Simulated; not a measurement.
**Te₂Mo with one H guest: a line through a two-coordinate scan**

How does the energy of Te₂Mo with one H guest (10 atoms in the cell) vary with place of H10 along a2, at place of H10 along a1 = 0.750?

Program: an electronic-structure code. Level of theory: DFT PBEsol+D3(BJ), scalar-relativistic, plane waves, PAW. These are calculated values, not measurements.

8 further runs of the same task are left out: 1 that didn't finish, 7 set aside as unsound or not needed. Runs told in other sessions of the task aren't counted.

### Step 1. Starting point

Symmetry: P-6m2, No. 187, hexagonal system. Conventional cell: a = 3.433 Å, b = 3.433 Å, c = 20.770 Å, α = 90.00°, β = 90.00°, γ = 120.00°. Around Te (site symmetry 3m) lie 3 Mo at 2.69 Å. Around Mo (site symmetry 3m) lie 6 Te at 2.69 Å. Mo (site symmetry -6m2) is surrounded by 6 Te at 2.69 Å.

As a file:

```
Te Mo
1.0
     3.43343    0.00000    0.00000
    -1.71672    2.97344    0.00000
     0.00000    0.00000   20.77043
Te Mo
6 3
Cartesian
  0.0000 0.0000 18.9546
  0.0000 1.9823 12.2916
  0.0000 1.9823 4.8459
  0.0000 1.9823 15.9246
  0.0000 1.9823 8.4789
  0.0000 0.0000 1.8158
  0.0000 0.0000 14.1062
  0.0000 0.0000 6.6642
  0.0000 1.9823 0.0000
```

It goes back to an entry of the Materials Project, which need not be the stable form.

It is the result of an earlier relaxation at this level (volume 23.56 Å³/atom; gap on the mesh: 0.50 eV).

### Step 2. The scan

Atoms count from 1 in the order of the input.

A guest moved over a lattice plane through the rigid host; the plane is (1 0 1) of the conventional cell, half-way across the widest gap between atomic layers, origin above Mo9.

- place of H10 along a1: 8 values from 0.000 to 0.875, periodic
- place of H10 along a2: 8 values from 0.000 to 0.875, periodic

Nothing else is relaxed (host rigid, guest held in the plane). Points are written as (first, second).

The two vectors of the plane (Å): (-1.717, -2.973, 20.770); (1.717, -2.973, 0.000).

### Step 3. Point (6/8, 0/8) of the map's two axes

File input.yaml:

```yaml
crystal:
  lattice:
    - [3.4334348991, 0.0, 0.0]
    - [-1.7167174496, 2.9734418449, 0.0]
    - [0.0, 0.0, 20.7704276327]
  atoms:
    - { symbol: Te, position: [0.0, 0.0, 0.9125759158] }
    - { symbol: Te, position: [0.3333333333, 0.6666666667, 0.591781375] }
    - { symbol: Te, position: [0.3333333333, 0.6666666667, 0.233305943] }
    - { symbol: Te, position: [0.3333333333, 0.6666666667, 0.766694057] }
    - { symbol: Te, position: [0.3333333333, 0.6666666667, 0.408218625] }
    - { symbol: Te, position: [0.0, 0.0, 0.0874240842] }
    - { symbol: Mo, position: [0.0, 0.0, 0.6791506171] }
    - { symbol: Mo, position: [0.0, 0.0, 0.3208493829] }
    - { symbol: Mo, position: [0.3333333333, 0.6666666667, 0.0] }
    - { symbol: H, position: [-0.3023098515, -0.0261549258, 0.7523436355] }
basis:
  ecutwfc: 420
kpoints:
  mp_grid: { grid: [9, 9, 2] }
hamiltonian:
  xc: pbesol
  pseudopotentials: { kind: paw, paw: { folder: soft_1 } }
  dispersion: d3bj
scf:
  occupations: { method: gaussian, width: 0.05 }
output:
  forces: true
  stress: true
  eigenvalues: true
  write_density: true
  write_potential: true
  elf: true
  volumetric_format: npy
```

On the command line:

```
dft run input.yaml --threads 4 --pin off --max-ram 8192MiB --backend cpu --events-out ev --progress --plain --runs-dir out
```

Standard output, shortened:

```text
Warning: <dir> the record states the generating functional pbe (its physics header spells it `PBE`), which answers neither for hamiltonian.xc's functional nor for the pbesol family's — results may be inconsistent (PPs are generated against a specific XC)
[...]
Warning: RAYON_NUM_THREADS=4 ignored (pool sized by the plan → 4); use --threads N
[...]
Pseudopotentials: kind: paw
Pseudopotential: Te, paw, valence charge 16, recommended cutoff 420 eV (normal), <dir>
Pseudopotential: Mo, paw, valence charge 14, recommended cutoff 420 eV (normal), <dir>
Pseudopotential: H, paw, valence charge 1, recommended cutoff 420 eV (normal), <dir>
Functional definition: PBEsol
[...]
Crystal: 10 atoms, lattice volume = 212.048 Å³
Basis set: ecut = 420 eV, 4101 PW (Γ), exchange–correlation on 48×48×288 points (8 copies of the dense FFT grid, shifted against one another)
Bands: 84, of which v1, the nominal top of the filled ones, is band 70 counted from 1 (69 counted from 0)
Symmetry: 1 space group operations
Space group: P1 (ITA 1), of the structure as read, at distance tolerance 6.0e-5 Å
k-points: 82 of 162 (time reversal used)
[...]
SCF iter   1: F=—  HF=-56121.197136 eV  |F-HF|=—  |Δ(HF+E_count)|=         —  Δρ=6.11e-2  dr2=1.08e1  ethr=3.10e-3  ⟨swp⟩=6.6  Hψ=26974  notcnv=0  defer=13
[...]
SCF iter  15: F=-56118.610005 eV  HF=-56118.610005 eV  |F-HF|=5.71e-8  |Δ(HF+E_count)|=   1.27e-8  Δρ=2.37e-6  dr2=6.30e-8  ethr=7.19e-11  ⟨swp⟩=17.5  Hψ=51445  notcnv=0
[...]
SCF converged after 15 iterations
Free energy (F): -56118.610005 eV
[...]
E sigma→0 (E₀):  -56118.606740 eV
Entropy (-TS):   -0.006528 eV (-0.653 meV/atom)
Fermi energy:    14.222258 eV
[...]
--- Forces (eV/Å), atoms counted from 1 ---
  atom   1  Te    -0.03041585    -0.01359762     0.01913233
  atom   2  Te     0.05151832     0.02909944    -0.48974092
  atom   3  Te    -0.00069767    -0.00059654     0.00291226
  atom   4  Te   -14.30927999   -17.55107401     7.31356706
  atom   5  Te     0.00040416     0.00045185     0.04198938
  atom   6  Te    -0.00371963    -0.00169792     0.02020158
  atom   7  Mo     0.74137010     0.16977196    -1.95477925
  atom   8  Mo    -0.00110348     0.00069078    -0.01409670
[...]
--- Stress (GPa, compression-positive) ---
        9.767550      10.578768      -4.292160
       10.578768      13.867971      -4.259674
       -4.292160      -4.259674       4.950803
  P = ⅓ Tr σ = 9.5288 GPa (95.288 kbar)
--- Band table (eV; the first three rows and the last of 82) ---
[...]
```

Run time: 68 s. Hardware: 4 threads of Arm Neoverse V2, shared host; peak memory 1.3 GiB.

Density in a lattice plane of the grid's cell (edges 3.43 and 20.77 Å, at 0.000 of the third edge), which holds Te and Mo and H.

Values in e/Å³, 12 rows by 6 columns:
```
17.89  4.09  0.41  0.17  0.41  4.09
 0.12  0.10  0.09  0.09  0.09  0.10
 0.23  0.26  0.40  0.62  2.28  0.73
 6.75  3.35  0.35  0.19  0.36  3.39
 0.11  0.17  0.38  0.54  0.37  0.17
 0.01  0.02  0.03  0.04  0.03  0.02
 0.12  0.18  0.38  0.54  0.38  0.18
 6.73  3.37  0.34  0.19  0.34  3.37
 0.21  0.25  0.40  0.50  0.39  0.25
 0.11  0.10  0.09  0.09  0.09  0.10
17.88  4.08  0.41  0.17  0.41  4.08
 0.18  0.21  0.36  0.63  0.36  0.21
```
Columns run along the first of these edges and rows up along the second, over one cell in 6 and 12 even steps from the bottom left corner. Atoms in the plane (fractional): Te at (0.00, 0.91), Te at (0.00, 0.09), Mo at (0.00, 0.68), Mo at (0.00, 0.32), H at (0.70, 0.75).

ELF in the same plane.

Ten even steps from '0' (0.01) to '9' (0.97):
```
345154
025152
761026
015541
245498
762315
742424
245454
016761
000000
016761
245454
642424
662426
245454
015651
751015
025152
345154
221312
```
Columns run along the first of these edges and rows up along the second, over one cell in 6 and 20 even steps from the bottom left corner. Atoms in the plane (fractional): Te at (0.00, 0.91), Te at (0.00, 0.09), Mo at (0.00, 0.68), Mo at (0.00, 0.32), H at (0.70, 0.75).

Both are smooth fields of the valence electrons: close to the nuclei they are not physical.

Outside the cores ELF peaks at 0.98 at H; 0.77 beside Te, off the lines to its neighbours, 1.3 Å from Te; 0.63 on the Te–Mo line, 1.2 Å from Te.

### Step 4. The run at (6/8, 1/8) of the map's two axes

Edit input.yaml of step 3 so:

```diff
@@ -15,3 +15,3 @@
     - { symbol: Mo, position: [0.3333333333, 0.6666666667, 0.0] }
-    - { symbol: H, position: [-0.3023098515, -0.0261549258, 0.7523436355] }
+    - { symbol: H, position: [-0.3023098515, -0.1511549258, 0.7523436355] }
 basis:
```

On the command line:

```
dft run input.yaml --threads 4 --pin off --max-ram 8192MiB --backend cpu --events-out ev --progress --plain --runs-dir out
```

Standard output, shortened:

```text
Warning: <dir> the record states the generating functional pbe (its physics header spells it `PBE`), which answers neither for hamiltonian.xc's functional nor for the pbesol family's — results may be inconsistent (PPs are generated against a specific XC)
[...]
Warning: RAYON_NUM_THREADS=4 ignored (pool sized by the plan → 4); use --threads N
[...]
[... 5 set-up lines as earlier in the session ...]
[...]
Crystal: 10 atoms, lattice volume = 212.048 Å³
Basis set: ecut = 420 eV, 4101 PW (Γ), exchange–correlation on 48×48×288 points (8 copies of the dense FFT grid, shifted against one another)
Bands: 84, of which v1, the nominal top of the filled ones, is band 70 counted from 1 (69 counted from 0)
Symmetry: 2 space group operations
[...]
SCF iter  14: F=-56116.417666 eV  HF=-56116.417666 eV  |F-HF|=5.27e-8  |Δ(HF+E_count)|=   2.75e-8  Δρ=4.33e-6  dr2=8.38e-8  ethr=7.19e-11  ⟨swp⟩=17.5  Hψ=31842  notcnv=0
[...]
SCF converged after 14 iterations
Free energy (F): -56116.417666 eV
[...]
E sigma→0 (E₀):  -56116.414172 eV
Entropy (-TS):   -0.006988 eV (-0.699 meV/atom)
Fermi energy:    14.218268 eV
[...]
--- Forces (eV/Å), atoms counted from 1 ---
  atom   1  Te    -0.03247573    -0.01874987     0.02371749
  atom   2  Te     0.05430536     0.03135322    -0.56065373
  atom   3  Te    -0.00067939    -0.00039225     0.00358658
  atom   4  Te   -27.73527412   -16.01296798    10.09828070
  atom   5  Te     0.00132738     0.00076636     0.04212654
  atom   6  Te    -0.00465166    -0.00268564     0.01752430
  atom   7  Mo     0.88916408     0.51335912    -2.01243168
  atom   8  Mo    -0.00097216    -0.00056128    -0.01426391
[...]
--- Stress (GPa, compression-positive) ---
       21.433663      11.806295      -7.498195
       11.806295       7.800928      -4.329085
       -7.498195      -4.329085       5.830215
  P = ⅓ Tr σ = 11.6883 GPa (116.883 kbar)
--- Band table (eV; the first three rows and the last of 50) ---
[...]
```

It took 40 s on 4 threads of Arm Neoverse V2, shared host; peak memory 1 GiB.

Axes a, b and c in the maps are those of this run's conventional cell (a, b, c = 5.947, 3.433, 20.770 Å).

Density in a lattice plane of the grid's cell (edges 5.95 and 20.77 Å, at 0.000 of the third edge), which holds Te and Mo and H.

Ten even steps from ' ' (0.01 e/Å³) to '@' (16.44 e/Å³):
```
            
%%          
            
        ..  
        **..
--          
::          
        @@  
            
            
            
        @@  
::          
--          
        **  
        ..  
            
%%          
            
        ==  
```
Columns run along the first of these edges and rows up along the second, over one cell in 6 and 20 even steps from the bottom left corner. Atoms in the plane (fractional): Te at (0.00, 0.91), Te at (0.67, 0.59), Te at (0.67, 0.23), Te at (0.67, 0.77), Te at (0.67, 0.41), Te at (0.00, 0.09), Mo at (0.00, 0.68), Mo at (0.00, 0.32), Mo at (0.67, 0.00), H at (0.85, 0.75).

ELF in the same plane.

Ten even steps from ' ' (0.01) to '@' (0.97):
```
--++....::**
  ++  ....++
##--    ..::
  ..  **--++
::::  ++  @@
##::::----..
##....====--
::::  ==  ++
  ..  ##++**
        ..  
      ##++##
::::  ==  ++
##..::====--
**..::==--::
::::  ==  ++
  ..  **--**
##--    ..::
  ++  ....++
--++....::**
::--------::
```
Columns run along the first of these edges and rows up along the second, over one cell in 6 and 20 even steps from the bottom left corner. Atoms in the plane (fractional): Te at (0.00, 0.91), Te at (0.67, 0.59), Te at (0.67, 0.23), Te at (0.67, 0.77), Te at (0.67, 0.41), Te at (0.00, 0.09), Mo at (0.00, 0.68), Mo at (0.00, 0.32), Mo at (0.67, 0.00), H at (0.85, 0.75).

Both are smooth fields of the valence electrons: close to the nuclei they are not physical.

Outside the cores ELF peaks at 0.97 at H; 0.77 beside Te, off the lines to its neighbours, 1.3 Å from Te; 0.64 on the Te–Mo line, 1.2 Å from Te.

### Step 5. Grid point (6/8, 3/8) of the map's two axes

Edit input.yaml of step 4 so:

```diff
@@ -15,3 +15,3 @@
     - { symbol: Mo, position: [0.3333333333, 0.6666666667, 0.0] }
-    - { symbol: H, position: [-0.3023098515, -0.1511549258, 0.7523436355] }
+    - { symbol: H, position: [-0.3023098515, -0.4011549258, 0.7523436355] }
 basis:
```

On the command line:

```
dft run input.yaml --threads 4 --pin off --max-ram 8192MiB --backend cpu --events-out ev --progress --plain --runs-dir out
```

Standard output, shortened:

```text
Warning: <dir> the record states the generating functional pbe (its physics header spells it `PBE`), which answers neither for hamiltonian.xc's functional nor for the pbesol family's — results may be inconsistent (PPs are generated against a specific XC)
[...]
Warning: RAYON_NUM_THREADS=4 ignored (pool sized by the plan → 4); use --threads N
[...]
[... 5 set-up lines as earlier in the session ...]
[...]
Crystal: 10 atoms, lattice volume = 212.048 Å³
Basis set: ecut = 420 eV, 4101 PW (Γ), exchange–correlation on 48×48×288 points (8 copies of the dense FFT grid, shifted against one another)
Bands: 84, of which v1, the nominal top of the filled ones, is band 70 counted from 1 (69 counted from 0)
[... 1 set-up line as earlier in the session ...]
[...]
SCF iter  17: F=-56121.680892 eV  HF=-56121.680892 eV  |F-HF|=1.64e-8  |Δ(HF+E_count)|=   6.10e-9  Δρ=2.07e-6  dr2=1.98e-8  ethr=7.19e-11  ⟨swp⟩=8.0  Hψ=36355  notcnv=0
[...]
SCF converged after 17 iterations
Free energy (F): -56121.680892 eV
[...]
E sigma→0 (E₀):  -56121.677482 eV
Entropy (-TS):   -0.006819 eV (-0.682 meV/atom)
Fermi energy:    14.226582 eV
[...]
--- Forces (eV/Å), atoms counted from 1 ---
  atom   1  Te    -0.01779031    -0.01674826     0.00859145
  atom   2  Te     0.05078728    -0.00002168    -0.36368670
  atom   3  Te    -0.00115756    -0.00017853     0.00111948
  atom   4  Te    -7.58058510     1.00783015     3.54416400
  atom   5  Te    -0.00032261    -0.00114364     0.03967823
  atom   6  Te    -0.00074291    -0.00085350     0.02096302
  atom   7  Mo    -0.07972313     0.20819887    -1.57867781
  atom   8  Mo     0.00142854    -0.00153128    -0.01106163
[...]
--- Stress (GPa, compression-positive) ---
       11.796047      -0.808950      -1.795123
       -0.808949       1.370413      -0.065928
       -1.795123      -0.065928       3.320253
  P = ⅓ Tr σ = 5.4956 GPa (54.956 kbar)
--- Band table (eV; the first three rows and the last of 82) ---
[...]
```

It took 84 s on 4 threads of Arm Neoverse V2, shared host; peak memory 1.3 GiB.

[end of part 1 of 2]
